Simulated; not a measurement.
# AsP: symmetry broken, then relaxed, part 2 of 4

This session takes AsP and sets out to relax the cell, break the symmetry and see whether a relaxation comes back and disturb the structure and relax it again.

DFT PBEsol, scalar-relativistic, plane waves, PAW. Earlier steps stand in the parts before.

### Step 3. Relaxing cell and atoms

File input.yaml:

```yaml
crystal:
  lattice:
    - [1.8426322155, 1.0638442056, 3.3262746275]
    - [-1.8426322155, 1.0638442056, 3.3262746275]
    - [0.0, -2.1276884113, 3.3262746275]
  atoms:
    - { symbol: P, position: [0.772523, 0.772523, 0.772523] }
    - { symbol: As, position: [0.227477, 0.227477, 0.227477] }
basis:
  ecutwfc: 420
kpoints:
  mp_grid: { grid: [12, 12, 12] }
hamiltonian:
  xc: pbesol
scf:
  occupations: { method: gaussian, width: 0.1 }
output:
  forces: true
  stress: true
  eigenvalues: true
  write_density: true
  write_potential: true
  elf: true
  volumetric_format: npy
relax:
  adjacent_minimum: "off"
  f_tol: 0.005
  max_steps: 80
  cell: { stress_tol: 0.05 }
```

Launch:

```sh
$ dft run input.yaml --threads 1 --pin off --max-ram 2560MiB --backend cpu --events-out ev --progress --plain --runs-dir out
```

The log of the run:

```text
Warning: RAYON_NUM_THREADS=1 ignored (pool sized by the plan → 1); use --threads N
Engine: dft, aarch64-unknown-linux-gnu
Pseudopotentials: kind: paw
Pseudopotential: P, paw, valence charge 5, recommended cutoff 420 eV (normal), P.paw
Pseudopotential: As, paw, valence charge 15, recommended cutoff 420 eV (normal), As.paw
Functional definition: PBEsol
  exchange = pbesol_x
  correlation = pbesol_c
Crystal: 2 atoms, lattice volume = 39.122 Å³
Basis set: ecut = 420 eV, 773 PW (Γ), exchange–correlation on 54×54×54 points (8 copies of the dense FFT grid, shifted against one another)
Bands: 14, of which v1, the nominal top of the filled ones, is band 10 counted from 1 (9 counted from 0)
Symmetry: 6 space group operations
Space group: R3m (ITA 160), of the structure as read, at distance tolerance 3.4e-5 Å
k-points: 189 of 1728 (time reversal used)
Non-local potential: P, projectors of the file, l = 0: 2, l = 1: 2, l = 2: 2
Non-local potential: As, projectors of the file, l = 0: 2, l = 1: 2, l = 2: 3, l = 3: 1
PAW form: soft (Blöchl's): semilocal exchange-correlation on the pseudo side does not see the compensation charge
PAW frozen core: P, regenerated for the run's functional, and the local potential with it (the file was generated under x = pbe(κ = 0.804, μ = 0.2195149727645171), c = pbe(β = 0.06672455060314922))
PAW frozen core: As, regenerated for the run's functional, and the local potential with it (the file was generated under x = pbe(κ = 0.804, μ = 0.2195149727645171), c = pbe(β = 0.06672455060314922))
PAW one-centre angular grid: P, 110 points (default); XC on 64 Gauss nodes
PAW one-centre angular grid: As, 590 points (default); XC on 64 Gauss nodes
Initial density: superposition of atomic densities (neutral atoms: chi_scale 0, normalization atom), corrected by the library's trained network
Initial wavefunctions: pseudopotential atomic-orbital guess
Functional: x = pbesol(κ = 0.804, μ = 0.12345679012345678), c = pbesol(β = 0.046)
SCF iter   1: F=—  HF=-5552.975806 eV  |F-HF|=—  |Δ(HF+E_count)|=         —  Δρ=3.26e-3  dr2=6.51e-3  ethr=1.77e-3  ⟨swp⟩=5.9  Hψ=15674  notcnv=0
preconditioner: auto → Kerker (q_TF=auto, 2.440 Å⁻¹)  [metal: Δε(μ)=0.083 eV  Ē_g=10.212 eV  σ=0.100 eV  W_gap=0.39  n_scr=14 (ndim 8)  ℏωp=18.8 eV  f_vac=0.000  D(μ)=0.09/eV (n_scr^D=0)]
SCF iter   2: F=—  HF=-5552.973585 eV  |F-HF|=—  |Δ(HF+E_count)|=   2.22e-3  Δρ=1.61e-3  dr2=1.51e-3  ethr=3.25e-5  ⟨swp⟩=2.0  Hψ=4798  notcnv=0
SCF iter   3: F=—  HF=-5552.973262 eV  |F-HF|=—  |Δ(HF+E_count)|=   3.22e-4  Δρ=3.34e-4  dr2=4.46e-5  ethr=7.54e-6  ⟨swp⟩=3.0  Hψ=4637  notcnv=0
SCF iter   4: F=—  HF=-5552.973253 eV  |F-HF|=—  |Δ(HF+E_count)|=   9.17e-6  Δρ=1.46e-4  dr2=1.30e-5  ethr=2.23e-7  ⟨swp⟩=2.1  Hψ=4566  notcnv=0
SCF iter   5: F=—  HF=-5552.973248 eV  |F-HF|=—  |Δ(HF+E_count)|=   4.90e-6  Δρ=5.74e-5  dr2=1.65e-6  ethr=6.52e-8  ⟨swp⟩=2.0  Hψ=4548  notcnv=0
SCF iter   6: F=—  HF=-5552.973248 eV  |F-HF|=—  |Δ(HF+E_count)|=   2.06e-7  Δρ=1.82e-5  dr2=1.83e-7  ethr=8.27e-9  ⟨swp⟩=3.0  Hψ=4628  notcnv=0
SCF iter   7: F=-5552.973248 eV  HF=-5552.973248 eV  |F-HF|=8.69e-10  |Δ(HF+E_count)|=   2.83e-8  Δρ=4.20e-6  dr2=1.07e-8  ethr=5.00e-10  ⟨swp⟩=10.2  Hψ=18047  notcnv=0
SCF 1 converged in 7 iterations: F = -5552.973248 eV  dr2 = 1.07e-8
relax step   1: F+E_penalty+E_count = -5552.97324824 eV  Δ(F+E_penalty+E_count) = +0.000e0 eV  max|allowed force component| = 2.225e-2 eV/Å  Δτ_max = 0.0000 Å  P = -3.672 GPa  Ω = 39.122 Å³  (7 SCF iters, dr2 threshold 1.00e-7 eV, accepted)
Crystal: 2 atoms, lattice volume = 36.097 Å³
Basis set: ecut = 420 eV, 707 PW (Γ), exchange–correlation on 54×54×54 points (8 copies of the dense FFT grid, shifted against one another)
Initial density: handed on by an earlier stage of this run
Initial wavefunctions: those handed on with the density
iter 1 solved again at ethr=1.75e-5 eV; its pass at ethr=3.10e-3 eV (dr2=3.50e-3 eV) is discarded
SCF iter   1: F=—  HF=-5552.998985 eV  |F-HF|=—  |Δ(HF+E_count)|=         —  Δρ=3.63e-3  dr2=3.50e-3  ethr=1.75e-5  ⟨swp⟩=2.0  Hψ=19958  notcnv=0
preconditioner: auto → Kerker (q_TF=auto, 2.473 Å⁻¹)  [metal: Δε(μ)=0.046 eV  Ē_g=10.602 eV  σ=0.100 eV  W_gap=0.25  n_scr=14 (ndim 8)  ℏωp=19.5 eV  f_vac=0.000  D(μ)=0.23/eV (n_scr^D=0)]
SCF iter   2: F=—  HF=-5552.998571 eV  |F-HF|=—  |Δ(HF+E_count)|=   4.13e-4  Δρ=2.14e-3  dr2=1.27e-3  ethr=1.75e-5  ⟨swp⟩=1.1  Hψ=2662  notcnv=0
SCF iter   3: F=—  HF=-5552.998487 eV  |F-HF|=—  |Δ(HF+E_count)|=   8.44e-5  Δρ=3.33e-4  dr2=4.76e-5  ethr=6.36e-6  ⟨swp⟩=2.5  Hψ=3790  notcnv=0
SCF iter   4: F=—  HF=-5552.998499 eV  |F-HF|=—  |Δ(HF+E_count)|=   1.21e-5  Δρ=8.49e-5  dr2=3.63e-6  ethr=2.38e-7  ⟨swp⟩=1.8  Hψ=3321  notcnv=0
SCF iter   5: F=-5552.998500 eV  HF=-5552.998500 eV  |F-HF|=1.70e-8  |Δ(HF+E_count)|=   1.02e-6  Δρ=2.06e-5  dr2=1.40e-7  ethr=1.00e-9  ⟨swp⟩=10.0  Hψ=21532  notcnv=0
SCF 2 converged in 5 iterations: F = -5552.998500 eV  dr2 = 1.40e-7
  Residual-converged pass: ⟨swp⟩=1.0  Hψ=3414  notcnv=0  max |occ|·‖R‖ = 7.0e-9 eV (tolerance 1.0e-8 eV)  dr2=1.40e-7  dr2_onsite=3.63e-8  max |Δocc| = 3.6e-11
relax step   2: F+E_penalty+E_count = -5552.99850023 eV  Δ(F+E_penalty+E_count) = -2.525e-2 eV  max|allowed force component| = 1.142e-1 eV/Å  Δτ_max = 0.0401 Å  P = +0.748 GPa  Ω = 36.097 Å³  energy of the carried Pulay correction = +5.349e-4 eV  (5 SCF iters, dr2 threshold 2.00e-7 eV, accepted)
Crystal: 2 atoms, lattice volume = 36.578 Å³
iter 1 solved again at ethr=1.33e-6 eV; its pass at ethr=3.10e-3 eV (dr2=2.67e-4 eV) is discarded
SCF iter   1: F=—  HF=-5553.003273 eV  |F-HF|=—  |Δ(HF+E_count)|=         —  Δρ=9.40e-4  dr2=2.64e-4  ethr=1.33e-6  ⟨swp⟩=2.3  Hψ=19060  notcnv=0
preconditioner: auto → Kerker (q_TF=auto, 2.467 Å⁻¹)  [metal: Δε(μ)=0.044 eV  Ē_g=10.543 eV  σ=0.100 eV  W_gap=0.24  n_scr=14 (ndim 8)  ℏωp=19.4 eV  f_vac=0.000  D(μ)=0.19/eV (n_scr^D=0)]
SCF iter   2: F=—  HF=-5553.003237 eV  |F-HF|=—  |Δ(HF+E_count)|=   3.59e-5  Δρ=5.55e-4  dr2=1.00e-4  ethr=1.32e-6  ⟨swp⟩=1.1  Hψ=2657  notcnv=0
SCF iter   3: F=—  HF=-5553.003220 eV  |F-HF|=—  |Δ(HF+E_count)|=   1.67e-5  Δρ=7.61e-5  dr2=2.02e-6  ethr=5.02e-7  ⟨swp⟩=2.0  Hψ=3379  notcnv=0
SCF iter   4: F=—  HF=-5553.003221 eV  |F-HF|=—  |Δ(HF+E_count)|=   6.05e-7  Δρ=2.48e-5  dr2=2.91e-7  ethr=1.00e-9  ⟨swp⟩=12.3  Hψ=24379  notcnv=0
SCF iter   5: F=-5553.003220 eV  HF=-5553.003220 eV  |F-HF|=6.50e-9  |Δ(HF+E_count)|=   1.65e-7  Δρ=9.51e-6  dr2=4.50e-8  ethr=1.00e-9  ⟨swp⟩=9.8  Hψ=19664  notcnv=0
SCF 3 converged in 5 iterations: F = -5553.003220 eV  dr2 = 4.50e-8
  Residual-converged pass: ⟨swp⟩=1.0  Hψ=3402  notcnv=0  max |occ|·‖R‖ = 7.0e-9 eV (tolerance 1.0e-8 eV)  dr2=4.50e-8  dr2_onsite=1.33e-8  max |Δocc| = 5.3e-11
relax step   3: F+E_penalty+E_count = -5553.00322044 eV  Δ(F+E_penalty+E_count) = -4.720e-3 eV  max|allowed force component| = 1.545e-2 eV/Å  Δτ_max = 0.0112 Å  P = +0.004 GPa  Ω = 36.578 Å³  energy of the carried Pulay correction = +4.470e-4 eV  (5 SCF iters, dr2 threshold 2.00e-7 eV, accepted)
Crystal: 2 atoms, lattice volume = 36.575 Å³
iter 1 solved again at ethr=3.04e-7 eV; its pass at ethr=3.10e-3 eV (dr2=6.09e-5 eV) is discarded
SCF iter   1: F=—  HF=-5553.003425 eV  |F-HF|=—  |Δ(HF+E_count)|=         —  Δρ=4.81e-4  dr2=5.93e-5  ethr=3.04e-7  ⟨swp⟩=3.1  Hψ=18781  notcnv=0
preconditioner: auto → Kerker (q_TF=auto, 2.467 Å⁻¹)  [metal: Δε(μ)=0.080 eV  Ē_g=10.535 eV  σ=0.100 eV  W_gap=0.43  n_scr=14 (ndim 8)  ℏωp=19.4 eV  f_vac=0.000  D(μ)=0.15/eV (n_scr^D=0)]
SCF iter   2: F=—  HF=-5553.003416 eV  |F-HF|=—  |Δ(HF+E_count)|=   9.46e-6  Δρ=2.86e-4  dr2=2.33e-5  ethr=2.96e-7  ⟨swp⟩=1.0  Hψ=2646  notcnv=0
SCF iter   3: F=—  HF=-5553.003410 eV  |F-HF|=—  |Δ(HF+E_count)|=   5.28e-6  Δρ=4.29e-5  dr2=9.70e-7  ethr=1.16e-7  ⟨swp⟩=2.4  Hψ=4552  notcnv=0
SCF iter   4: F=—  HF=-5553.003410 eV  |F-HF|=—  |Δ(HF+E_count)|=   5.40e-7  Δρ=2.42e-5  dr2=2.23e-7  ethr=1.00e-9  ⟨swp⟩=11.5  Hψ=23633  notcnv=0
SCF iter   5: F=-5553.003410 eV  HF=-5553.003410 eV  |F-HF|=3.16e-9  |Δ(HF+E_count)|=   5.65e-9  Δρ=4.91e-6  dr2=8.32e-9  ethr=1.00e-9  ⟨swp⟩=9.7  Hψ=18151  notcnv=0
SCF 4 converged in 5 iterations: F = -5553.003410 eV  dr2 = 8.32e-9
relax step   4: F+E_penalty+E_count = -5553.00340971 eV  Δ(F+E_penalty+E_count) = -1.893e-4 eV  max|allowed force component| = 5.122e-2 eV/Å  Δτ_max = 0.0038 Å  P = -0.301 GPa  Ω = 36.575 Å³  energy of the carried Pulay correction = +4.474e-4 eV  (5 SCF iters, dr2 threshold 2.00e-7 eV, accepted)
Crystal: 2 atoms, lattice volume = 36.493 Å³
iter 1 solved again at ethr=1.44e-7 eV; its pass at ethr=3.10e-3 eV (dr2=2.89e-5 eV) is discarded
SCF iter   1: F=—  HF=-5553.003623 eV  |F-HF|=—  |Δ(HF+E_count)|=         —  Δρ=3.03e-4  dr2=2.88e-5  ethr=1.44e-7  ⟨swp⟩=3.0  Hψ=18359  notcnv=0
preconditioner: auto → Kerker (q_TF=auto, 2.468 Å⁻¹)  [metal: Δε(μ)=0.093 eV  Ē_g=10.555 eV  σ=0.100 eV  W_gap=0.49  n_scr=14 (ndim 8)  ℏωp=19.4 eV  f_vac=0.000  D(μ)=0.14/eV (n_scr^D=0)]
SCF iter   2: F=—  HF=-5553.003617 eV  |F-HF|=—  |Δ(HF+E_count)|=   5.67e-6  Δρ=1.83e-4  dr2=1.16e-5  ethr=1.44e-7  ⟨swp⟩=1.0  Hψ=2646  notcnv=0
SCF iter   3: F=—  HF=-5553.003614 eV  |F-HF|=—  |Δ(HF+E_count)|=   3.12e-6  Δρ=2.96e-5  dr2=3.94e-7  ethr=5.81e-8  ⟨swp⟩=2.3  Hψ=3585  notcnv=0
SCF iter   4: F=-5553.003614 eV  HF=-5553.003614 eV  |F-HF|=1.25e-8  |Δ(HF+E_count)|=   1.77e-7  Δρ=1.84e-5  dr2=1.02e-7  ethr=1.00e-9  ⟨swp⟩=10.9  Hψ=20764  notcnv=0
SCF 5 converged in 4 iterations: F = -5553.003614 eV  dr2 = 1.02e-7
  Residual-converged pass: ⟨swp⟩=1.0  Hψ=3404  notcnv=0  max |occ|·‖R‖ = 7.1e-9 eV (tolerance 1.0e-8 eV)  dr2=1.02e-7  dr2_onsite=9.31e-9  max |Δocc| = 6.1e-11
relax step   5: F+E_penalty+E_count = -5553.00361368 eV  Δ(F+E_penalty+E_count) = -2.040e-4 eV  max|allowed force component| = 8.460e-3 eV/Å  Δτ_max = 0.0029 Å  P = +0.038 GPa  Ω = 36.493 Å³  energy of the carried Pulay correction = +4.624e-4 eV  (4 SCF iters, dr2 threshold 2.00e-7 eV, accepted)
Crystal: 2 atoms, lattice volume = 36.506 Å³
iter 1 solved again at ethr=2.26e-9 eV; its pass at ethr=3.10e-3 eV (dr2=4.52e-7 eV) is discarded
SCF iter   1: F=—  HF=-5553.003619 eV  |F-HF|=—  |Δ(HF+E_count)|=         —  Δρ=4.25e-5  dr2=4.69e-7  ethr=2.26e-9  ⟨swp⟩=3.1  Hψ=18516  notcnv=0
preconditioner: auto → Kerker (q_TF=auto, 2.468 Å⁻¹)  [metal: Δε(μ)=0.089 eV  Ē_g=10.552 eV  σ=0.100 eV  W_gap=0.47  n_scr=14 (ndim 8)  ℏωp=19.4 eV  f_vac=0.000  D(μ)=0.15/eV (n_scr^D=0)]
SCF iter   2: F=—  HF=-5553.003618 eV  |F-HF|=—  |Δ(HF+E_count)|=   3.14e-7  Δρ=2.50e-5  dr2=1.77e-7  ethr=2.26e-9  ⟨swp⟩=1.0  Hψ=2661  notcnv=0
SCF iter   3: F=-5553.003618 eV  HF=-5553.003618 eV  |F-HF|=1.20e-8  |Δ(HF+E_count)|=   1.92e-8  Δρ=3.58e-6  dr2=5.19e-9  ethr=7.64e-11  ⟨swp⟩=7.4  Hψ=19300  notcnv=0
SCF 6 converged in 3 iterations: F = -5553.003618 eV  dr2 = 5.19e-9
relax step   6: F+E_penalty+E_count = -5553.00361845 eV  Δ(F+E_penalty+E_count) = -4.768e-6 eV  max|allowed force component| = 1.691e-4 eV/Å  Δτ_max = 0.0003 Å  P = -0.001 GPa  Ω = 36.506 Å³  energy of the carried Pulay correction = +4.600e-4 eV  (3 SCF iters, dr2 threshold 1.53e-8 eV, accepted)
Initial wavefunctions: pseudopotential atomic-orbital guess (no wavefunctions were taken with the density)
iter 1 solved again at ethr=8.05e-8 eV; its pass at ethr=3.10e-3 eV (dr2=1.61e-5 eV) is discarded
SCF iter   1: F=—  HF=-5553.003270 eV  |F-HF|=—  |Δ(HF+E_count)|=         —  Δρ=4.43e-5  dr2=1.44e-7  ethr=8.05e-8  ⟨swp⟩=3.9  Hψ=23473  notcnv=0
SCF iter   2: F=—  HF=-5553.003269 eV  |F-HF|=—  |Δ(HF+E_count)|=   1.02e-8  Δρ=2.81e-5  dr2=1.02e-7  ethr=7.21e-10  ⟨swp⟩=2.0  Hψ=4702  notcnv=0
SCF iter   3: F=—  HF=-5553.003270 eV  |F-HF|=—  |Δ(HF+E_count)|=   5.33e-8  Δρ=1.14e-5  dr2=1.78e-8  ethr=5.10e-10  ⟨swp⟩=1.3  Hψ=2864  notcnv=0
SCF iter   4: F=—  HF=-5553.003270 eV  |F-HF|=—  |Δ(HF+E_count)|=   1.54e-9  Δρ=1.63e-6  dr2=6.43e-10  ethr=8.89e-11  ⟨swp⟩=2.2  Hψ=4578  notcnv=0
SCF iter   5: F=—  HF=-5553.003270 eV  |F-HF|=—  |Δ(HF+E_count)|=  1.31e-10  Δρ=2.60e-7  dr2=2.37e-11  ethr=3.22e-12  ⟨swp⟩=2.0  Hψ=4441  notcnv=0
SCF iter   6: F=-5553.003270 eV  HF=-5553.003270 eV  |F-HF|=1.82e-12  |Δ(HF+E_count)|=  1.82e-12  Δρ=5.37e-8  dr2=1.12e-12  ethr=1.00e-12  ⟨swp⟩=7.0  Hψ=13263  notcnv=0
SCF 7 converged in 6 iterations: F = -5553.003270 eV  dr2 = 1.12e-12
relax step   7: F+E_penalty+E_count = -5553.00326954 eV  Δ(F+E_penalty+E_count) = +3.489e-4 eV  max|allowed force component| = 1.711e-4 eV/Å  Δτ_max = 0.0000 Å  P = -0.011 GPa  Ω = 36.506 Å³  stress off target by 1.18e-2 GPa  SCF on the basis re-selected at this cell (its energy is not comparable with the rows above)  (6 SCF iters)
basis re-selected at this cell: Δ(F+E_penalty+E_count) = +3.489e-4 eV, ΔP = -0.010 GPa vs the last step (what re-selecting the basis moved, of the pressure what is left beyond the Pulay correction that the steps carried, after the strain that the cell walked since its last selection, with what the two solves' SCF thresholds leave and, on support functions, any second-order correction that the steps lacked; it is no measure of the basis error at this ecutwfc). This SCF's stress stands 1.18e-2 GPa from its target on what of the cell is left free (relax.cell.stress_tol is 5.00e-2 GPa) and its largest allowed force component is 1.71e-4 eV/Å (relax.f_tol is 5.00e-3 eV/Å): within both
SCF converged after 6 iterations
Free energy (F): -5553.003270 eV
Harris-Foulkes:  -5553.003270 eV  (|F-HF|=1.82e-12)
Internal energy: -5553.002538 eV  (E = F + TS)
E sigma→0 (E₀):  -5553.002904 eV
Entropy (-TS):   -0.000731 eV (-0.366 meV/atom)
Fermi energy:    10.895226 eV
--- Per-component energies (eV) ---
  E_band       = -216.159865
  E_kinetic    = 172.615320
  E_local      = -1812.088507  (includes V_loc(G=0)·N_el)
  E_nonlocal   = -634.053915
  E_hartree    = 986.838928
  E_xc         = -139.903149
  E_vxc        = -140.215946  (∫ρ·V_xc dr)
  E_paw        = -2346.780085  (= ΣΔE_a)
  E_vpaw       = 223.905303  (= ΣTr[D̂ρ^β])
  E_aug_tail   = 0.000011  (compensation charges beyond the density's cutoff)
  E_ewald      = -1780.643666
  E_core_change = 1.012525  (= ΣΔE_core)
  E_smearing   = -0.000731  (= −TS)
  E_closure    = 0.000000  (closes the sum)
  Σ components = -5553.003270   (vs F -5553.003270, Δ=0.00e0)
--- Forces (eV/Å), atoms counted from 1 ---
  atom   1  P     -0.00000000    -0.00000000     0.00017106
  atom   2  As     0.00000000     0.00000000    -0.00017105
  max |Σ_I F_I| component: 3.23e-9 eV/Å
--- Stress (GPa, compression-positive) ---
       -0.011111       0.000000      -0.000000
       -0.000000      -0.011111       0.000000
       -0.000000       0.000000      -0.011790
  P = ⅓ Tr σ = -0.0113 GPa (-0.113 kbar)
--- Band table (eV; the first three rows and the last of 189) ---
  k-point 0: bands = ["-25.6795", "-25.6795", "-25.6562", "-25.6562", "-25.6479", "-4.9199", "6.4213", "8.2419", "8.4183", "8.4183", "12.8228", "13.9584", "13.9584", "16.8048"]
  k-point 1: bands = ["-25.6795", "-25.6792", "-25.6563", "-25.6562", "-25.6477", "-4.8167", "5.7490", "8.2374", "8.3647", "8.7451", "12.9299", "13.8006", "13.8181", "16.3207"]
  k-point 2: bands = ["-25.6796", "-25.6784", "-25.6564", "-25.6563", "-25.6472", "-4.5083", "4.4282", "8.1529", "8.2332", "9.2512", "12.8005", "13.2672", "13.4295", "15.9891"]
  k-point 188: bands = ["-25.6800", "-25.6800", "-25.6545", "-25.6545", "-25.6469", "-2.9085", "0.1975", "8.6957", "8.6957", "10.4699", "10.8410", "10.8410", "12.6130", "19.5967"]
--- Relaxed structure (6 steps of the walk, 6 accepted, 1 SCFs on fresh bases) ---
  F+E_penalty+E_count = -5553.00326954 eV   max|allowed force component| = 1.711e-4 eV/Å   (the final SCF, on the basis selected at the relaxed cell)
  cell:  # Å, volume = 36.5063 Å³
    - [1.8170556738610832, 1.0490775824202405, 3.1918330687470897]
    - [-1.8170556738610832, 1.0490775824202405, 3.1918330687470897]
    - [9.412752995581658e-34, -2.09815516488846, 3.1918330687313197]
  atoms:
    - { symbol: P, position: [0.7695142784287706, 0.7695142784287706, 0.7695142784287705] }
    - { symbol: As, position: [0.23048572157122932, 0.23048572157122932, 0.23048572157122926] }
```

Wall time 1.7 min (1 thread of Arm Neoverse V1, shared host); peak memory 0.43 GiB.

The steps of the relaxation:

```
step  energy from step 1 (eV/cell)  largest force component (eV/Å)  pressure (GPa)  volume (Å³)
   1                        0.0000                          0.0222           -3.67        39.12
   2                       -0.0253                          0.1142            0.75        36.10
   3                       -0.0300                          0.0155            0.00        36.58
   4                       -0.0302                          0.0512           -0.30        36.58
   5                       -0.0304                          0.0085            0.04        36.49
   6                       -0.0304                          0.0002            0.00        36.51
   7                       -0.0300                          0.0002           -0.01        36.51
```

Step 1 is the start. Step 7 repeats the geometry before it on a plane-wave basis chosen anew for that cell, so its energy need not be comparable with the rows above.

Lengths and angles in the start's conventional setting:

|  | before | after | change |
| --- | --- | --- | --- |
| a (Å) | 3.685 | 3.634 | -1.4 % |
| b (Å) | 3.685 | 3.634 | -1.4 % |
| c (Å) | 9.979 | 9.575 | -4.0 % |
| volume (Å³/atom) | 19.56 | 18.25 | -6.7 % |
| shortest distance (Å) | 2.449 | 2.428 | -0.9 % |
| space group (0.01 Å) | R3m | R3m | same |

The run keeps the 6 symmetry operations of the start, so it could not have lowered the symmetry.

The maps below are laid out on this run's own conventional cell (a, b, c = 3.634, 3.634, 9.575 Å).

Density in a lattice plane of the grid's cell (edges 3.63 and 9.58 Å, at 0.000 of the third edge), which holds P and As.

Ten even steps from ' ' (0.04 e/Å³) to '@' (25.14 e/Å³):
```
                    
                    
                    
##::              ::
@@==              ==
                    
                    
                    
                    
                    
                    
                    
                    
                    
                    
                    
                    
                    
                    
                    
```
Columns run along the first of these edges and rows up along the second, over one cell in 10 and 20 even steps from the bottom left corner. Atoms in the plane (fractional): P at (1.00, 0.23), As at (0.00, 0.77).

ELF in the same plane.

Ten even steps from '0' (0.00) to '9' (0.89):
```
0113565311
3345676543
5566666665
2366434663
3375212573
7874111478
7642343246
1114676411
0025888520
0025888520
0014676410
1113565311
8742343247
9995111599
0287212782
0287434782
6786545687
4445555544
0113454311
0002343200
```
Columns run along the first of these edges and rows up along the second, over one cell in 10 and 20 even steps from the bottom left corner. Atoms in the plane (fractional): P at (1.00, 0.23), As at (0.00, 0.77).

Both are smooth fields of the valence electrons: close to the nuclei they are not physical.

The highest ELF values outside the cores: 0.91 beside P, off the lines to its neighbours, 0.9 Å from P; 0.87 on the P–As line, 0.8 Å from P; 0.76 beside As, off the lines to its neighbours, 0.9 Å from As.

(Continued in part 3 of 4.)
